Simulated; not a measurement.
A calculation with the program of ZrB (native input, structure typed inline):

Contents of input.yaml:

```yaml
crystal:
  lattice:
    - [0.0, 2.325, 2.325]
    - [2.325, 0.0, 2.325]
    - [2.325, 2.325, 0.0]
  atoms:
    - { symbol: Zr, position: [0.0, 0.0, 0.0] }
    - { symbol: B, position: [0.5, 0.5, 0.5] }
hamiltonian:
  xc: rpbe
  pseudopotentials: { kind: paw_fr }
magnetization:
  noncollinear: true
  spin_orbit: true
kpoints:
  mp_grid: { grid: [10, 10, 10] }
scf:
  occupations: { method: cold, width: 0.1 }
output:
  forces: true
  stress: true
  eigenvalues: true
  write_density: true
  write_potential: true
  elf: true
  volumetric_format: npy
```

Potentials or basis: built-in PAW.

The run is started by

```bash
$ dft run input.yaml --threads 2 --pin off --max-ram 5120MiB --backend cpu --events-out ev --progress --plain --runs-dir out
```

Write the same calculation in another form: ASE script, structure from a CIF.

As run:

File run.py:

```python
import json

import ase.io
import numpy as np
import spglib

import dft as az

atoms = ase.io.read("ZrB.cif")
cell, frac, numbers = spglib.find_primitive((atoms.cell[:], atoms.get_scaled_positions(), atoms.numbers), symprec=1e-5)
atoms = ase.Atoms(numbers, cell=cell, scaled_positions=frac, pbc=True)

calculation = (
    az.Crystal.from_ase(atoms)
    .calculation()
    .kpoints(10, 10, 10)
    .functional("rpbe")
    .pseudopotentials(kind="paw_fr")
    .spin("noncollinear", soc=True)
    .occupations(method="cold", width=0.1)
    .density()
    .potential()
    .output_files(volumetric_format="npy")
    .electron_localization_function()
    .forces()
    .stress()
    .band_table(publish=True)
)
outcome = calculation.run(threads=2, events_out="events.jsonl")

report = outcome.report
for line in open("events.jsonl"):
    event = json.loads(line)
    if event["event"] == "scf_iter":
        d = event["data"]
        print(f"SCF {d['iter']:3d}  HF = {d['harris_foulkes_ev']:.6f} eV  dr2 = {d['dr2_ev']:.2e} eV")
    elif event["event"] in ("relax_step", "md_step"):
        d = event["data"]
        print(f"{event['event']} {d['step']:3d}  E = {d['lagrangian_ev']:.6f} eV")
np.set_printoptions(precision=5, suppress=True, linewidth=110)
print("converged:", report["converged"], "after", report["n_iterations"], "iterations")
print(f"free energy {report['free_energy_ev']:.6f} eV, Fermi level {report['fermi_energy_ev']:.4f} eV")
for key in ("band_edges_ev", "magnetization_mub", "site_moments_mub", "site_moments_nc_mub", "forces_ev_ang",
                "stress_gpa"):
    if report.get(key) is not None:
        print(key, np.array(report[key]), sep="\n")
```

ZrB.cif

```cif
data_ZrB
_cell_length_a 4.65000000
_cell_length_b 4.65000000
_cell_length_c 4.65000000
_cell_angle_alpha 90.00000000
_cell_angle_beta 90.00000000
_cell_angle_gamma 90.00000000
_space_group_name_H-M_alt 'Fm-3m'
_space_group_name_Hall '-F 4 2 3'
_space_group_IT_number 225
loop_
_space_group_symop_operation_xyz
'x,y,z'
'-x,-y,-z'
'-y,x,z'
'y,-x,-z'
'-x,-y,z'
'x,y,-z'
'y,-x,z'
'-y,x,-z'
'x,-y,-z'
'-x,y,z'
'-y,-x,-z'
'y,x,z'
'-x,y,-z'
'x,-y,z'
'y,x,-z'
'-y,-x,z'
'z,x,y'
'-z,-x,-y'
'z,-y,x'
'-z,y,-x'
'z,-x,-y'
'-z,x,y'
'z,y,-x'
'-z,-y,x'
'-z,x,-y'
'z,-x,y'
'-z,-y,-x'
'z,y,x'
'-z,-x,y'
'z,x,-y'
'-z,y,x'
'z,-y,-x'
'y,z,x'
'-y,-z,-x'
'x,z,-y'
'-x,-z,y'
'-y,z,-x'
'y,-z,x'
'-x,z,y'
'x,-z,-y'
'-y,-z,x'
'y,z,-x'
'-x,-z,-y'
'x,z,y'
'y,-z,-x'
'-y,z,x'
'x,-z,y'
'-x,z,-y'
'x,y+1/2,z+1/2'
'-x,-y+1/2,-z+1/2'
'-y,x+1/2,z+1/2'
'y,-x+1/2,-z+1/2'
'-x,-y+1/2,z+1/2'
'x,y+1/2,-z+1/2'
'y,-x+1/2,z+1/2'
'-y,x+1/2,-z+1/2'
'x,-y+1/2,-z+1/2'
'-x,y+1/2,z+1/2'
'-y,-x+1/2,-z+1/2'
'y,x+1/2,z+1/2'
'-x,y+1/2,-z+1/2'
[... 41 lines left out ...]
'y+1/2,-x,z+1/2'
'-y+1/2,x,-z+1/2'
'x+1/2,-y,-z+1/2'
'-x+1/2,y,z+1/2'
'-y+1/2,-x,-z+1/2'
'y+1/2,x,z+1/2'
'-x+1/2,y,-z+1/2'
'x+1/2,-y,z+1/2'
'y+1/2,x,-z+1/2'
'-y+1/2,-x,z+1/2'
'z+1/2,x,y+1/2'
'-z+1/2,-x,-y+1/2'
'z+1/2,-y,x+1/2'
'-z+1/2,y,-x+1/2'
'z+1/2,-x,-y+1/2'
'-z+1/2,x,y+1/2'
'z+1/2,y,-x+1/2'
'-z+1/2,-y,x+1/2'
'-z+1/2,x,-y+1/2'
'z+1/2,-x,y+1/2'
'-z+1/2,-y,-x+1/2'
'z+1/2,y,x+1/2'
'-z+1/2,-x,y+1/2'
'z+1/2,x,-y+1/2'
'-z+1/2,y,x+1/2'
'z+1/2,-y,-x+1/2'
'y+1/2,z,x+1/2'
'-y+1/2,-z,-x+1/2'
'x+1/2,z,-y+1/2'
'-x+1/2,-z,y+1/2'
'-y+1/2,z,-x+1/2'
'y+1/2,-z,x+1/2'
'-x+1/2,z,y+1/2'
'x+1/2,-z,-y+1/2'
'-y+1/2,-z,x+1/2'
'y+1/2,z,-x+1/2'
'-x+1/2,-z,-y+1/2'
'x+1/2,z,y+1/2'
'y+1/2,-z,-x+1/2'
'-y+1/2,z,x+1/2'
'x+1/2,-z,y+1/2'
'-x+1/2,z,-y+1/2'
'x+1/2,y+1/2,z'
'-x+1/2,-y+1/2,-z'
'-y+1/2,x+1/2,z'
'y+1/2,-x+1/2,-z'
'-x+1/2,-y+1/2,z'
'x+1/2,y+1/2,-z'
'y+1/2,-x+1/2,z'
'-y+1/2,x+1/2,-z'
'x+1/2,-y+1/2,-z'
'-x+1/2,y+1/2,z'
'-y+1/2,-x+1/2,-z'
'y+1/2,x+1/2,z'
'-x+1/2,y+1/2,-z'
'x+1/2,-y+1/2,z'
'y+1/2,x+1/2,-z'
'-y+1/2,-x+1/2,z'
'z+1/2,x+1/2,y'
'-z+1/2,-x+1/2,-y'
'z+1/2,-y+1/2,x'
'-z+1/2,y+1/2,-x'
'z+1/2,-x+1/2,-y'
'-z+1/2,x+1/2,y'
'z+1/2,y+1/2,-x'
'-z+1/2,-y+1/2,x'
'-z+1/2,x+1/2,-y'
'z+1/2,-x+1/2,y'
'-z+1/2,-y+1/2,-x'
'z+1/2,y+1/2,x'
'-z+1/2,-x+1/2,y'
'z+1/2,x+1/2,-y'
'-z+1/2,y+1/2,x'
'z+1/2,-y+1/2,-x'
'y+1/2,z+1/2,x'
'-y+1/2,-z+1/2,-x'
'x+1/2,z+1/2,-y'
'-x+1/2,-z+1/2,y'
'-y+1/2,z+1/2,-x'
'y+1/2,-z+1/2,x'
'-x+1/2,z+1/2,y'
'x+1/2,-z+1/2,-y'
'-y+1/2,-z+1/2,x'
'y+1/2,z+1/2,-x'
'-x+1/2,-z+1/2,-y'
'x+1/2,z+1/2,y'
'y+1/2,-z+1/2,-x'
'-y+1/2,z+1/2,x'
'x+1/2,-z+1/2,y'
'-x+1/2,z+1/2,-y'
loop_
_atom_site_label
_atom_site_type_symbol
_atom_site_symmetry_multiplicity
_atom_site_Wyckoff_symbol
_atom_site_fract_x
_atom_site_fract_y
_atom_site_fract_z
_atom_site_occupancy
Zr1 Zr 4 a 0.0000000000 0.0000000000 0.0000000000 1
B1 B 4 b 0.5000000000 0.0000000000 0.0000000000 1
```

Potentials or basis: built-in PAW.

The run is started by

```console
$ python run.py
```

Both were run:

|  | native input, structure typed inline | ASE script, structure from a CIF |
| --- | --- | --- |
| Pressure | 37.7 GPa | 37.7 GPa |
| Band gap on the k mesh | none (metal or under the smearing width) | none (metal or under the smearing width) |

Keys that steer only the numerical path or the files written may differ.

Caveat: the potentials were made for another functional, which shifts forces and pressure; the pressure on the cell as given is tens of GPa.

Timing: of two timed runs behind this (inputs of 2 atoms), the shorter took 4.2 s of wall time and the longer 5.1 s, on 2 threads of Arm Neoverse V1. The hosts were shared, so the times are rough. The program was a development build.
